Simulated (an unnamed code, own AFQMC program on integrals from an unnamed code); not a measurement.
# YH₂O₂ (quartet): AFQMC on the coupled-cluster ladder as a fragment species, def2-TZVP

How near does AFQMC come to the top of the ladder for YH₂O₂ (quartet)?

Computed with the unnamed code, Gaussian basis, and an in-house AFQMC program on its integrals; all values are calculated. Level: def2-TZVP, frozen cores.

To be run: PBE (unrestricted); CCSD(T) on UHF; r2SCAN (unrestricted); PBE0 (unrestricted); CCSD(T) on UHF; B3LYP (unrestricted); wB97M-V (unrestricted); B2PLYP (unrestricted); MP2 on UHF; Phaseless AFQMC, CISD trial on UHF.

1 further run of the same task is left out (it didn't finish).

### 1 What is computed

The geometry is a PBE0/def2-SVP stationary point (not a proven minimum). No spin-orbit coupling is included. Elements past krypton take def2 core potentials.

5 atoms, charge 0, spin multiplicity 4.

Atoms are counted from 1 here; the program's logs count them from 0.

Bond lengths: Y1–O2 2.199 Å, Y1–O3 2.199 Å, O2–H4 0.968 Å, O3–H5 0.968 Å. Angles: O2–Y1–O3 58.7°, Y1–O2–H4 122.8°, Y1–O3–H5 122.8°.

### 2 PBE (unrestricted)

in.yaml

```yaml
crystal:
  periodic: [false, false, false]
  atoms:
    - {symbol: Y, position_ang: [0.238614, -0.315770, -1.370800]}
    - {symbol: O, position_ang: [1.462039, -0.943082, 0.345316]}
    - {symbol: O, position_ang: [-0.677118, -1.200218, 0.422768]}
    - {symbol: H, position_ang: [1.429055, -0.497544, 1.203672]}
    - {symbol: H, position_ang: [-0.546220, -2.124886, 0.676273]}
basis:
  gaussian: {orbitals: def2-TZVP}
magnetization: {spin_polarized: true, initial_magnetization: 3}
hamiltonian: {xc: {name: PBE}}
output: {orbitals: {seedname: orbitals}}
```

On the command line:

```sh
$ dft run in.yaml --threads 1 --pin off --events-out ev --progress --plain --max-ram 5632MiB --backend cpu
```

Output:

```text
Functional definition: PBE
  name "PBE"
  cite "Perdew, Burke & Ernzerhof, Phys. Rev. Lett. 77, 3865 (1996) doi:10.1103/PhysRevLett.77.3865"
  parent pbe
  parameter kappa = 0.804
  parameter beta = 0.06672455060314922
  exchange = pbe_x(kappa = kappa, mu = beta*pi^2/3)
  correlation = pbe_c(beta = beta)
726 factors; their error is unknown
mean field evaluation 1: about -5156.5219 eV, gradient 4.9e1 eV
mean field evaluation 2: about -5029.1575 eV, gradient 1.6e2 eV
mean field evaluation 4: about -5161.7766 eV, gradient 2.2e1 eV
mean field evaluation 8: about -5165.0026 eV, gradient 3.3e-1 eV
mean field evaluation 16: about -5164.9999 eV, gradient 3.2e-2 eV
mean field evaluation 32: about -5165.0002 eV, gradient 1.1e-4 eV
mean field evaluation 64: about -5162.2106 eV, gradient 8.0e0 eV
mean field evaluation 96: about -5164.1104 eV, gradient 1.7e0 eV
mean field evaluation 128: about -5164.9996 eV, gradient 7.0e-2 eV
mean field -5165.00024558 eV, -189.8102580623 hartree, gradient 2.7e-6 eV, S^2 3.753713; 10 other end points of the search recorded, 0 dependent functions left out
reference -5165.00031075 eV, -189.8102604569 hartree; 16, 13 occupied and 98, 101 virtual orbitals, 726 factors
Total energy: -5165.00031075 eV, -189.8102604569 hartree
```

It took 21 s on 1 thread of AMD EPYC 7R13 (Zen 3), shared host; peak memory 3.4 GiB.

From the report: ⟨S²⟩ of the determinant 3.754 (pure quartet: 3.75).

### 3 CCSD(T) on UHF

in.yaml, as its differences from that of step 2:

```diff
@@ -11,3 +11,2 @@
 magnetization: {spin_polarized: true, initial_magnetization: 3}
-hamiltonian: {xc: {name: PBE}}
-output: {orbitals: {seedname: orbitals}}
+correlation: {method: ccsd_t, electrons: outside_noble_gas, hamiltonian_folder: ham}
```

On the command line:

```sh
$ dft run in.yaml --threads 1 --pin off --events-out ev --progress --plain --max-ram 16896MiB --backend cuda --devices 0, --max-vram 18GiB
```

Output, cut to the lines that bear on the results:

```text
Functional definition: HF
  name "HF"
  cite "Fock, Z. Phys. 61, 126 (1930) doi:10.1007/BF01340294"
  parent pbe
[...]
863 factors; integrals over basis functions are off by at most 1.5e-3 eV
[...]
mean field -5137.13179649 eV, -188.7861114479 hartree, gradient 8.5e-6 eV, S^2 3.787615; 22 other end points of the search recorded, 0 dependent functions left out
determinant -5137.13179649 eV, -188.7861114479 hartree, with singles and doubles -5151.17253554 eV, -189.3020990908 hartree
determinant -5137.13081092 eV, -188.7860752290 hartree, with singles and doubles -5151.17785326 eV, -189.3022945135 hartree
determinant -5137.11888378 eV, -188.7856369145 hartree, with singles and doubles -5151.21857475 eV, -189.3037910006 hartree
determinant -5136.98727064 eV, -188.7808002208 hartree, with singles and doubles -5151.06533333 eV, -189.2981594825 hartree
[...]
determinant -5137.11888378 eV, -188.7856369145 hartree, with singles and doubles -5151.21399412 eV, -189.3036226658 hartree
determinant -5136.98727064 eV, -188.7808002208 hartree, with singles and doubles -5151.08415440 eV, -189.2988511439 hartree
determinant -5136.97567591 eV, -188.7803741226 hartree, with singles and doubles -5151.10077983 eV, -189.2994621171 hartree
determinant -5136.70521127 eV, -188.7704347302 hartree, with singles and doubles -5150.71013663 eV, -189.2851062443 hartree
6 core orbitals not correlated, not the lowest: weight in the atoms' cores, before any rotation towards them, 0.596 or more for the frozen orbitals, at most 0.397 for the correlated occupied ones
reference -5137.11888378 eV, -188.7856369145 hartree; 10, 7 occupied and 98, 101 virtual orbitals, 863 factors
second order -13.71237401 eV of doubles, -0.00000000 eV of singles
cycle   1  -14.09510927 eV  change    1.1e-6 eV  update   7.3e-6
perturbative correction -0.53043036 eV, -0.0194929563 hartree
Total energy: -5151.74442341 eV, -189.3231155826 hartree
```

Wall time 36 s (1 × NVIDIA H100 80GB HBM3 with 1 thread of AMD EPYC 7R13 (Zen 3), shared host); peak host memory 3.4 GiB.

From the report: ⟨S²⟩ of the determinant 3.803 (pure quartet: 3.75); correlation -14.6255 eV; T1 0.023; largest double amplitude 0.05.

This run also writes the integrals to the folder ham.

### 4 r2SCAN (unrestricted)

in.yaml, as its differences from that of step 3:

```diff
@@ -11,2 +11,2 @@
 magnetization: {spin_polarized: true, initial_magnetization: 3}
-correlation: {method: ccsd_t, electrons: outside_noble_gas, hamiltonian_folder: ham}
+hamiltonian: {xc: {name: r2SCAN}}
```

On the command line:

```sh
$ dft run in.yaml --threads 1 --pin off --events-out ev --progress --plain --max-ram 5632MiB --backend cpu
```

Output, cut to the lines that bear on the results:

```text
Functional definition: r2SCAN
  name "r2SCAN"
  cite "Furness, Kaplan, Ning, Perdew & Sun, J. Phys. Chem. Lett. 11, 8208 (2020) doi:10.1021/acs.jpclett.0c02405"
  cite "Furness, Kaplan, Ning, Perdew & Sun, J. Phys. Chem. Lett. 11, 9248 (2020) doi:10.1021/acs.jpclett.0c03077"
  parent r2scan
[...]
726 factors; their error is unknown
[...]
mean field -5167.65003798 eV, -189.9076361366 hartree, gradient 3.2e-6 eV, S^2 3.758502; 10 other end points of the search recorded, 0 dependent functions left out
reference -5167.65007217 eV, -189.9076373933 hartree; 16, 13 occupied and 98, 101 virtual orbitals, 726 factors
Total energy: -5167.65007217 eV, -189.9076373933 hartree
```

It took 35 s on 1 thread of AMD EPYC 7R13 (Zen 3), shared host; peak memory 3.4 GiB.

From the report: ⟨S²⟩ of the determinant 3.759 (pure quartet: 3.75).

### 5 PBE0 (unrestricted)

in.yaml, as its differences from that of step 4:

```diff
@@ -11,2 +11,3 @@
 magnetization: {spin_polarized: true, initial_magnetization: 3}
-hamiltonian: {xc: {name: r2SCAN}}
+hamiltonian: {xc: {name: PBE0}}
+output: {orbitals: {seedname: orbitals}}
```

The command is unchanged.

Output:

```text
Functional definition: PBE0
  name "PBE0"
  cite "Adamo & Barone, J. Chem. Phys. 110, 6158 (1999) doi:10.1063/1.478522"
  cite "Perdew, Burke & Ernzerhof, Phys. Rev. Lett. 77, 3865 (1996) doi:10.1103/PhysRevLett.77.3865"
  parent pbe
  parameter a = 0.25
  parameter kappa = 0.804
  parameter beta = 0.06672455060314922
  exchange = (1 - a)*pbe_x(kappa = kappa, mu = beta*pi^2/3) + a*exact_x
  correlation = pbe_c(beta = beta)
772 factors; their error is unknown
mean field evaluation 1: about -5158.1610 eV, gradient 4.1e1 eV
mean field evaluation 2: about -5143.0842 eV, gradient 7.5e1 eV
mean field evaluation 4: about -5164.2058 eV, gradient 1.8e0 eV
mean field evaluation 8: about -5164.2307 eV, gradient 2.2e-1 eV
mean field evaluation 16: about -5164.2681 eV, gradient 5.4e-2 eV
mean field evaluation 32: about -5164.2322 eV, gradient 1.9e0 eV
mean field -5164.27615373 eV, -189.7836481775 hartree, gradient 2.7e-6 eV, S^2 3.760103; 6 other end points of the search recorded, 0 dependent functions left out
reference -5164.27620197 eV, -189.7836499501 hartree; 16, 13 occupied and 98, 101 virtual orbitals, 772 factors
Total energy: -5164.27620197 eV, -189.7836499501 hartree
```

Run time: 17 s. Hardware: 1 thread of AMD EPYC 7R13 (Zen 3), shared host; peak memory 3.4 GiB.

From the report: ⟨S²⟩ of the determinant 3.760 (pure quartet: 3.75).

### 6 CCSD(T) on UHF

in.yaml, as its differences from that of step 5:

```diff
@@ -9,5 +9,4 @@
 basis:
-  gaussian: {orbitals: def2-TZVP}
+  gaussian: {orbitals: def2-TZVPP}
 magnetization: {spin_polarized: true, initial_magnetization: 3}
-hamiltonian: {xc: {name: PBE0}}
-output: {orbitals: {seedname: orbitals}}
+correlation: {method: ccsd_t, electrons: outside_noble_gas}
```

On the command line:

```sh
$ dft run in.yaml --threads 1 --pin off --events-out ev --progress --plain --max-ram 16896MiB --backend cuda --devices 0, --max-vram 18GiB
```

Output, cut to the lines that bear on the results:

```text
Functional definition: HF
  name "HF"
  cite "Fock, Z. Phys. 61, 126 (1930) doi:10.1007/BF01340294"
  parent pbe
[...]
939 factors; integrals over basis functions are off by at most 8.0e-4 eV
[...]
mean field -5137.26266426 eV, -188.7909207500 hartree, gradient 1.7e-6 eV, S^2 3.787425; 26 other end points of the search recorded, 0 dependent functions left out
determinant -5137.26266426 eV, -188.7909207500 hartree, with singles and doubles -5151.53920526 eV, -189.3155739546 hartree
determinant -5137.26166252 eV, -188.7908839366 hartree, with singles and doubles -5151.54861979 eV, -189.3159199321 hartree
determinant -5137.24830141 eV, -188.7903929250 hartree, with singles and doubles -5151.59084722 eV, -189.3174717616 hartree
determinant -5137.11667989 eV, -188.7855559232 hartree, with singles and doubles -5151.42517794 eV, -189.3113835278 hartree
[...]
determinant -5137.10327919 eV, -188.7850634566 hartree, with singles and doubles -5151.46421824 eV, -189.3128182326 hartree
determinant -5136.99941123 eV, -188.7812463794 hartree, with singles and doubles -5151.32683095 eV, -189.3077693427 hartree
determinant -5136.84293099 eV, -188.7754958367 hartree, with singles and doubles -5151.07299856 eV, -189.2984411744 hartree
6 core orbitals not correlated, not the lowest: weight in the atoms' cores, before any rotation towards them, 0.591 or more for the frozen orbitals, at most 0.402 for the correlated occupied ones
reference -5137.24830142 eV, -188.7903929252 hartree; 10, 7 occupied and 130, 133 virtual orbitals, 939 factors
second order -13.94628472 eV of doubles, -0.00000000 eV of singles
cycle   1  -14.31398204 eV  change   -7.3e-7 eV  update   2.2e-5
cycle   2  -14.31398006 eV  change    2.0e-6 eV  update   8.8e-6
perturbative correction -0.55970682 eV, -0.0205688461 hartree
Total energy: -5152.12198829 eV, -189.3369908361 hartree
```

Wall time 51 s (1 × NVIDIA H100 80GB HBM3 with 1 thread of AMD EPYC 7R13 (Zen 3), shared host); peak host memory 3.4 GiB.

From the report: ⟨S²⟩ of the determinant 3.803 (pure quartet: 3.75); correlation -14.8737 eV; T1 0.024; largest double amplitude 0.05.

### 7 B3LYP (unrestricted)

in.yaml, as its differences from that of step 6:

```diff
@@ -9,4 +9,4 @@
 basis:
-  gaussian: {orbitals: def2-TZVPP}
+  gaussian: {orbitals: def2-TZVP}
 magnetization: {spin_polarized: true, initial_magnetization: 3}
-correlation: {method: ccsd_t, electrons: outside_noble_gas}
+hamiltonian: {xc: {name: B3LYP}}
```

On the command line:

```sh
$ dft run in.yaml --threads 1 --pin off --events-out ev --progress --plain --max-ram 5632MiB --backend cpu
```

Output, cut to the lines that bear on the results:

```text
Functional definition: B3LYP
  name "B3LYP"
  cite "Stephens, Devlin, Chabalowski & Frisch, J. Phys. Chem. 98, 11623 (1994) doi:10.1021/j100096a001"
  cite "Becke, Phys. Rev. A 38, 3098 (1988) doi:10.1103/PhysRevA.38.3098"
  cite "Lee, Yang & Parr, Phys. Rev. B 37, 785 (1988) doi:10.1103/PhysRevB.37.785"
  cite "Vosko, Wilk & Nusair, Can. J. Phys. 58, 1200 (1980) doi:10.1139/p80-159"
[...]
757 factors; their error is unknown
[...]
mean field -5169.46794981 eV, -189.9744431641 hartree, gradient 6.2e-6 eV, S^2 3.758768; 9 other end points of the search recorded, 0 dependent functions left out
reference -5169.46818997 eV, -189.9744519899 hartree; 16, 13 occupied and 98, 101 virtual orbitals, 757 factors
Total energy: -5169.46818997 eV, -189.9744519899 hartree
```

It took 23 s on 1 thread of AMD EPYC 7R13 (Zen 3), shared host; peak memory 3.4 GiB.

From the report: ⟨S²⟩ of the determinant 3.759 (pure quartet: 3.75).

### 8 wB97M-V (unrestricted)

in.yaml, as its differences from that of step 7:

```diff
@@ -11,2 +11,3 @@
 magnetization: {spin_polarized: true, initial_magnetization: 3}
-hamiltonian: {xc: {name: B3LYP}}
+hamiltonian: {xc: {name: wB97M-V}}
+output: {orbitals: {seedname: orbitals}}
```

Same command.

Output, cut to the lines that bear on the results:

```text
Functional definition: wB97M-V
  name "wB97M-V"
  cite "Mardirossian & Head-Gordon, J. Chem. Phys. 144, 214110 (2016) doi:10.1063/1.4952647"
  cite "Becke, J. Chem. Phys. 107, 8554 (1997) doi:10.1063/1.475007"
  cite "Vydrov & Van Voorhis, J. Chem. Phys. 133, 244103 (2010) doi:10.1063/1.3521275"
  # Of w^i u^j: cxij and so on, Table III.
[...]
  gx(w, u) = 1 - cx + cx01*u + cx10*w
  gss(w, u) = css00 + css04*u^4 + css10*w + css20*w^2 + css43*w^4*u^3
  gos(w, u) = cos00 + cos10*w + (cos20 + cos21*u)*w^2 + (cos60 + cos61*u)*w^6
[...]
      + integral(e_c_pw_mod_opposite_spin*gos(b97_w_opposite, b97_u_opposite)) + vv10(b, c)
739 factors; their error is unknown
192 factors; integrals over basis functions are off by at most 4.2e-5 eV
[...]
mean field -5165.34258312 eV, -189.8228387348 hartree, gradient 9.9e-6 eV, S^2 3.759650; 6 other end points of the search recorded, 0 dependent functions left out
reference -5165.34264394 eV, -189.8228409699 hartree; 16, 13 occupied and 98, 101 virtual orbitals, 739 factors
Total energy: -5165.34264394 eV, -189.8228409699 hartree
```

Run time: 69 s. Hardware: 1 thread of AMD EPYC 7R13 (Zen 3), shared host; peak memory 3.4 GiB.

From the report: ⟨S²⟩ of the determinant 3.760 (pure quartet: 3.75).

### 9 B2PLYP (unrestricted)

in.yaml, as its differences from that of step 8:

```diff
@@ -11,3 +11,3 @@
 magnetization: {spin_polarized: true, initial_magnetization: 3}
-hamiltonian: {xc: {name: wB97M-V}}
-output: {orbitals: {seedname: orbitals}}
+hamiltonian: {xc: {name: B2PLYP}}
+correlation: {electrons: outside_noble_gas}
```

Same command.

Output, cut to the lines that bear on the results:

```text
Functional definition: B2PLYP
  name "B2PLYP"
  cite "Grimme, J. Chem. Phys. 124, 034108 (2006) doi:10.1063/1.2148954"
  cite "Becke, Phys. Rev. A 38, 3098 (1988) doi:10.1103/PhysRevA.38.3098"
  cite "Lee, Yang & Parr, Phys. Rev. B 37, 785 (1988) doi:10.1103/PhysRevB.37.785"
[...]
863 factors; integrals over basis functions are off by at most 1.5e-3 eV
[...]
mean field -5157.71781568 eV, -189.5426336996 hartree, gradient 2.9e-10 eV, S^2 3.772346; 8 other end points of the search recorded, 0 dependent functions left out
6 core orbitals not correlated: weight in the atoms' cores, before any rotation towards them, 0.576 or more for the frozen orbitals, at most 0.419 for the correlated occupied ones
reference -5157.71796364 eV, -189.5426391370 hartree; 10, 7 occupied and 98, 101 virtual orbitals, 863 factors
second order -16.98207928 eV of doubles, -0.00000000 eV of singles
Total energy: -5162.30312505 eV, -189.7111407107 hartree
```

Wall time 2.1 min (1 thread of AMD EPYC 7R13 (Zen 3), shared host); peak memory 3.4 GiB.

From the report: ⟨S²⟩ of the determinant 3.772 (pure quartet: 3.75).

### 10 MP2 on UHF

in.yaml, as its differences from that of step 9:

```diff
@@ -9,5 +9,4 @@
 basis:
-  gaussian: {orbitals: def2-TZVP}
+  gaussian: {orbitals: "def2-QZVPP.json"}
 magnetization: {spin_polarized: true, initial_magnetization: 3}
-hamiltonian: {xc: {name: B2PLYP}}
-correlation: {electrons: outside_noble_gas}
+correlation: {method: mp2, electrons: outside_noble_gas}
```

On the command line:

```sh
$ dft run in.yaml --threads 1 --pin off --events-out ev --progress --plain --max-ram 16896MiB --backend cuda --devices 0, --max-vram 18GiB
```

Output, cut to the lines that bear on the results:

```text
Functional definition: HF
  name "HF"
  cite "Fock, Z. Phys. 61, 126 (1930) doi:10.1007/BF01340294"
  parent pbe
[...]
1576 factors; integrals over basis functions are off by at most 8.7e-4 eV
[...]
mean field -5137.52438712 eV, -188.8005388876 hartree, gradient 6.5e-6 eV, S^2 3.787604; 14 other end points of the search recorded, 0 dependent functions left out
6 core orbitals not correlated, not the lowest: weight in the atoms' cores, before any rotation towards them, 0.568 or more for the frozen orbitals, at most 0.369 for the correlated occupied ones
reference -5137.52438712 eV, -188.8005388876 hartree; 10, 7 occupied and 239, 242 virtual orbitals, 1576 factors
second order -14.88863259 eV of doubles, -0.00000000 eV of singles
Total energy: -5152.41301971 eV, -189.3476860432 hartree
```

It took 8.5 s on 1 × NVIDIA H100 80GB HBM3 with 1 thread of AMD EPYC 7R13 (Zen 3), shared host; peak host memory 3.4 GiB.

From the report: ⟨S²⟩ of the determinant 3.788 (pure quartet: 3.75).

### 11 Phaseless AFQMC, CISD trial on UHF

It reads the integrals that the CCSD(T) run on this determinant wrote.

On the command line:

```sh
$ afqmc ham --method phaseless --trial cisd --walkers 1200 --populations 20 --least-time 60 --time-step 0.005 --steps-per-block 50 --equilibration-blocks 40 --max-blocks 4000 --target-error 0.00024 --factor-cut 1e-05 --start spin_pure --seed 4358 --release-times 0.24,0.6,1.2,1.8,2.6 --release-step 0.04 --release-every 4 --taylor-order 6
```

Output:

```text
orbitals 108  electrons 10 7  factors 827 of 863
reference energy -188.78563691 Eh
CCSD correlation -0.51798590 Eh in 22 cycles, weight of the determinant in the CISD state 0.8471
energy of the start -189.298102 Eh
 block  time / (1/Eh)  mean weight  energy / Eh
     1     0.250  1.0004  -189.297482
     2     0.500  1.0012  -189.306874
     3     0.750  0.9991  -189.316448
     4     1.000  1.0000  -189.315848
     5     1.250  1.0015  -189.319797
     6     1.500  1.0005  -189.318823
     7     1.750  0.9995  -189.322206
     8     2.000  1.0006  -189.321920
     9     2.250  0.9998  -189.322478
    10     2.500  0.9993  -189.321901
    11     2.750  0.9996  -189.321066
    16     4.000  1.0000  -189.321354
    21     5.250  0.9992  -189.322827
    26     6.500  0.9994  -189.324452
    31     7.750  0.9988  -189.319776
    36     9.000  1.0003  -189.323427
    41    10.250  1.0003  -189.322706
    46    11.500  0.9997  -189.323485
    51    12.750  1.0004  -189.320387
    56    14.000  1.0002  -189.323010
    61    15.250  0.9993  -189.322222
    66    16.500  1.0003  -189.321162
    71    17.750  0.9999  -189.322398
    76    19.000  0.9997  -189.325756
    81    20.250  0.9995  -189.323093
    86    21.500  1.0011  -189.323999
    91    22.750  1.0002  -189.325393
    96    24.000  0.9994  -189.320755
   101    25.250  1.0002  -189.316743
   106    26.500  0.9992  -189.319443
   111    27.750  1.0008  -189.323022
   116    29.000  1.0005  -189.321111
   121    30.250  0.9998  -189.318909
   126    31.500  0.9992  -189.319697
   131    32.750  1.0001  -189.318593
   136    34.000  0.9995  -189.322036
   141    35.250  1.0016  -189.318912
   146    36.500  0.9991  -189.322098
   151    37.750  1.0001  -189.318851
   156    39.000  1.0001  -189.323575
   161    40.250  0.9999  -189.322764
   166    41.500  0.9994  -189.319128
   171    42.750  0.9984  -189.322152
   176    44.000  1.0000  -189.325449
   181    45.250  0.9997  -189.325009
   186    46.500  1.0013  -189.322049
   191    47.750  1.0005  -189.327919
   196    49.000  0.9996  -189.320304
   201    50.250  0.9985  -189.324572
   206    51.500  1.0001  -189.322195
   211    52.750  0.9990  -189.322109
   216    54.000  0.9985  -189.322312
   221    55.250  0.9998  -189.321542
   226    56.500  1.0004  -189.322826
   231    57.750  1.0009  -189.321505
   236    59.000  0.9999  -189.322626
error from the spread of 20 populations
released: time / (1/Eh)  energy / Eh  error  mean overlap
  0.24  -189.322997  0.000391  1.0017
  0.60  -189.323648  0.000388  1.0020
  1.20  -189.324820  0.000490  0.9868
  1.80  -189.325455  0.000520  0.9701
  2.60  -189.324556  0.001387  0.9451
energy -189.321985 +/- 0.000317 Eh
```

Energy -5151.7137 ± 0.0086 eV. Caveats: constraint bias not in the error.

### 12 AFQMC on the ladder

On the UHF determinant, counted from CCSD(T) (a yardstick, not exact):

```
                                                level  energy (eV)  from CCSD(T) (meV)  statistical error (meV)
                                                   HF   -5137.1189            +14625.5
                                                  MP2   -5150.8313              +913.2
                                                 CCSD   -5151.2140              +530.4
                                              CCSD(T)   -5151.7444                 0.0
Phaseless AFQMC, CISD trial, step 0.005, 1200 walkers   -5151.7137               +30.8                      8.6
```

The functionals' totals stand on their own zeros and serve differences with other points: PBE -5165.000 eV; r2SCAN -5167.650 eV; PBE0 -5164.276 eV; B3LYP -5169.468 eV; wB97M-V -5165.343 eV; B2PLYP -5162.303 eV.

### 13 Results

| quantity | value |
| --- | --- |
| Phaseless AFQMC, CISD trial on UHF from CCSD(T) | +30.8 ± 8.6 meV |

On UHF the phaseless walk with the CISD trial lies +30.8 meV from CCSD(T), 4 times its error bar. Error bars are statistical and leave out the constraint, the time step and what remains of the start. Y carries a core potential, and spin-orbit coupling is left out.
